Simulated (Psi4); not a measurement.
# r2SCAN/def2-TZVP run of CSeO (carbonyl selenide)

Aim: the vertical ionisation energy of CSeO (carbonyl selenide) at r2SCAN/def2-TZVP, from 2 runs. Input form: a Python script.

Program for the calculation: Psi4 1.11.

**Measured values to compare with.**

From NIST CCCBDB, for the gas: dipole moment 0.75 D.

How close the calculation comes is told below.

**1. The molecule**

The species is CSeO (3 atoms), meant as a singlet with charge 0. As SMILES, `O=C=[Se]`. The coordinates come from a PBE0-D4/def2-TZVP relaxation.

Bond lengths: O1–C2 1.149 Å, C2–Se3 1.707 Å. Angles: O1–C2–Se3 180.0°.

**2. Energy and gradient at r2SCAN/def2-TZVP**

job.py

```python
import psi4

psi4.set_memory(2200000000)
psi4.set_num_threads(1)
psi4.core.set_output_file('cose.out', False)

molecule = psi4.geometry("""
O     -1.54949983     1.88012632    -0.65482790
C     -0.21565555     0.26168927    -0.09114149
Se     1.76517428    -2.14179669     0.74596939
units bohr
symmetry c1
no_reorient
no_com
""")

options = {'puream': True, 'e_convergence': 1e-09, 'd_convergence': 1e-08, 'scf_type': 'pk', 'dft_radial_points': 99, 'dft_spherical_points': 590}
psi4.set_options(options)

e, wfn = psi4.gradient('r2scan/def2-TZVP', return_wfn=True)
psi4.oeprop(wfn, 'MULLIKEN_CHARGES', 'LOWDIN_CHARGES', 'WIBERG_LOWDIN_INDICES', title='R2SCAN')
print('gradient / Eh bohr^-1')
print(e.np.round(6))
print(f'energy = {wfn.energy():.10f} Eh')
```

Command:

```sh
python job.py
```

cose.out:

```text
[...]
  Running in c1 symmetry.
[...]
  Nuclear repulsion =  135.757233535080303
[...]
  Multiplicity = 1
[...]
  Nalpha       = 24
  Nbeta        = 24
[...]
    Number of basis functions: 110
[...]
   @RKS iter   1: -2514.11552434103942   -1.82184e+00   1.98135e-02 ADIIS/DIIS
[...]
   @RKS iter  12: -2514.87783272859951    4.54747e-13   9.00918e-10 DIIS
[...]
    Orbital Energies [Eh]
    ---------------------
    Doubly Occupied:
       1A   -453.298170     2A    -57.900542     3A    -51.919978
       4A    -51.917583     5A    -51.917583     6A    -19.044295
       7A    -10.193648     8A     -7.778887     9A     -5.702991
      10A     -5.693398    11A     -5.693398    12A     -2.041306
      13A     -2.037167    14A     -2.037167    15A     -2.029804
      16A     -2.029804    17A     -1.113733    18A     -0.746506
      19A     -0.522118    20A     -0.447742    21A     -0.447742
      22A     -0.434870    23A     -0.265726    24A     -0.265726
[...]
  @RKS Final Energy: -2514.87783272859951
   => Energetics <=
    Nuclear Repulsion Energy =            135.7572335350803030
    One-Electron Energy =               -3767.5419425535055780
    Two-Electron Energy =                1217.9777002152579826
    DFT Exchange-Correlation Energy =    -101.0708239254320802
    Empirical Dispersion Energy =           0.0000000000000000
    VV10 Nonlocal Energy =                  0.0000000000000000
    Total Energy =                      -2514.8778327285995147
[...]
 Multipole Moments:
 ------------------------------------------------------------------------------------
     Multipole            Electronic (a.u.)      Nuclear  (a.u.)        Total (a.u.)
 ------------------------------------------------------------------------------------
 L = 1.  Multiply by 2.5417464519 to convert [e a0] to [Debye]
 Dipole X            :        -46.1545416           46.3259936            0.1714520
 Dipole Y            :         56.0019072          -56.2099413           -0.2080341
 Dipole Z            :        -19.5050308           19.5774871            0.0724563
 Magnitude           :                                                    0.2791485
[...]
  -Total Gradient:
     Atom            X                  Y                   Z
    ------   -----------------  -----------------  -----------------
       1        0.008661609045    -0.010510076814     0.003660547628
       2       -0.008997183286     0.010917521498    -0.003802447798
       3        0.000636039400    -0.000772024925     0.000268879773
[...]
  Mulliken Charges: (a.u.)
   Center  Symbol    Alpha    Beta     Spin     Total
       1     O     4.06136  4.06136  0.00000 -0.12272
       2     C     2.92889  2.92889  0.00000  0.14223
       3    SE    17.00975 17.00975  0.00000 -0.01951
   Total alpha = 24.00000, Total beta = 24.00000, Total charge =  0.00000
  Lowdin Charges: (a.u.)
   Center  Symbol    Alpha    Beta     Spin     Total
       1     O     3.87389  3.87389  0.00000  0.25221
       2     C     3.29164  3.29164  0.00000 -0.58328
       3    SE    16.83446 16.83446  0.00000  0.33107
[...]
```

On the terminal:

```text
gradient / Eh bohr^-1
[[ 0.008662 -0.01051   0.003661]
 [-0.008997  0.010918 -0.003802]
 [ 0.000636 -0.000772  0.000269]]
energy = -2514.8778327286 Eh
```

Wall time 23 s (1 thread of Intel Xeon 6975P-C (Granite Rapids), shared host); peak memory 0.88 GiB.

**3. The doublet cation, same level**

calc.py

```python
import psi4

psi4.set_memory('2200 MB')
psi4.set_num_threads(1)
psi4.core.set_output_file('run.log', False)

molecule = psi4.geometry("""
1 2
O     -1.54949983     1.88012632    -0.65482790
C     -0.21565555     0.26168927    -0.09114149
Se     1.76517428    -2.14179669     0.74596939
units bohr
symmetry c1
no_reorient
no_com
""")

psi4.set_options({
    'basis': 'def2-TZVP',
    'reference': 'uks',
    'puream': True,
    'e_convergence': 1e-09,
    'd_convergence': 1e-08,
    'scf_type': 'pk',
    'dft_radial_points': 99,
    'dft_spherical_points': 590,
    'maxiter': 100,
})

e_tot, wfn = psi4.gradient('r2scan', return_wfn=True)
print('gradient / Eh bohr^-1')
print(e_tot.np.round(6))
print(f'energy = {wfn.energy():.10f} Eh')
```

Command:

```sh
python calc.py
```

run.log:

```text
[...]
  Running in c1 symmetry.
[...]
  Nuclear repulsion =  135.757233535080303
[...]
  Multiplicity = 2
[...]
  Nalpha       = 24
  Nbeta        = 23
[...]
    Number of basis functions: 110
[...]
   @UKS iter   1: -2513.88058757708222   -1.58690e+00   1.87428e-02 DIIS/ADIIS
[...]
   @UKS iter  48: -2514.48905742651959    4.86580e-11   6.34506e-09 DIIS
[...]
   @S^2 Observed:                7.597883417E-01
[...]
    Orbital Energies [Eh]
    ---------------------
    Alpha Occupied:
       1A   -453.628832     2A    -58.228303     3A    -52.249748
       4A    -52.247273     5A    -52.244145     6A    -19.337454
       7A    -10.470049     8A     -8.106476     9A     -6.030929
      10A     -6.027232    11A     -6.014911    12A     -2.371195
      13A     -2.370180    14A     -2.360614    15A     -2.357582
      16A     -2.355875    17A     -1.388855    18A     -1.061237
      19A     -0.792009    20A     -0.725812    21A     -0.721655
      22A     -0.711231    23A     -0.587445    24A     -0.547598
    Alpha Virtual:
      25A     -0.346259    26A     -0.330281    27A     -0.272606
[...]
  @UKS Final Energy: -2514.48905742651959
   => Energetics <=
    Nuclear Repulsion Energy =            135.7572335350803030
    One-Electron Energy =               -3752.7772576214897526
    Two-Electron Energy =                1203.2879398720524478
    DFT Exchange-Correlation Energy =    -100.7569732121621797
    Empirical Dispersion Energy =           0.0000000000000000
    VV10 Nonlocal Energy =                  0.0000000000000000
    Total Energy =                      -2514.4890574265195937
[...]
 Multipole Moments:
 ------------------------------------------------------------------------------------
     Multipole            Electronic (a.u.)      Nuclear  (a.u.)        Total (a.u.)
 ------------------------------------------------------------------------------------
 L = 1.  Multiply by 2.5417464519 to convert [e a0] to [Debye]
 Dipole X            :        -45.2733802           46.3259936            1.0526134
 Dipole Y            :         54.9327471          -56.2099413           -1.2771942
 Dipole Z            :        -19.1326504           19.5774871            0.4448368
 Magnitude           :                                                    1.7137969
[...]
  -Total Gradient:
     Atom            X                  Y                   Z
    ------   -----------------  -----------------  -----------------
       1       -0.017282493636     0.020969681712    -0.007303551217
       2        0.041394120939    -0.050225918110     0.017493219705
       3       -0.023769144187     0.028840673019    -0.010044931959
[...]
```

On the terminal:

```text
gradient / Eh bohr^-1
[[-0.017282  0.02097  -0.007304]
 [ 0.041394 -0.050226  0.017493]
 [-0.023769  0.028841 -0.010045]]
energy = -2514.4890574265 Eh
```

It took 77 s on 1 thread of Intel Xeon 6975P-C (Granite Rapids), shared host; peak memory 0.88 GiB.

**4. Summary of results**

At r2SCAN/def2-TZVP:

```
                                          quantity           value
                        singlet CSeO: total energy  -2514.87783 Eh
                       singlet CSeO: dipole moment          0.71 D
                         singlet CSeO: HOMO energy        -7.23 eV
                         singlet CSeO: LUMO energy        -1.77 eV
                       singlet CSeO: HOMO–LUMO gap         5.47 eV
            singlet CSeO: largest force on an atom      0.753 eV/Å
                      doublet cation: total energy  -2514.48906 Eh
doublet cation: HOMO energy (highest over α and β)       -14.59 eV
 doublet cation: LUMO energy (lowest over α and β)       -13.82 eV
                              doublet cation: ⟨S²⟩           0.760
          doublet cation: largest force on an atom      3.466 eV/Å
vertical ionisation energy (to the doublet cation)       10.579 eV
```

In words: Removing an electron at fixed nuclei costs 10.58 eV (244 kcal/mol). The largest force (singlet CSeO) is 0.75 eV/Å: the shape isn't a stationary point for this species at this level. The negative HOMO energy of the first species, 7.23 eV, lies 3.35 eV below that difference. Mulliken charges (singlet CSeO) run from -0.12 on O1 to +0.14 on C2; they depend strongly on the basis. At r2SCAN/def2-TZVP: The measured dipole moment is 0.75 D (NIST CCCBDB); the computed value is 0.04 D (5 %) too low.
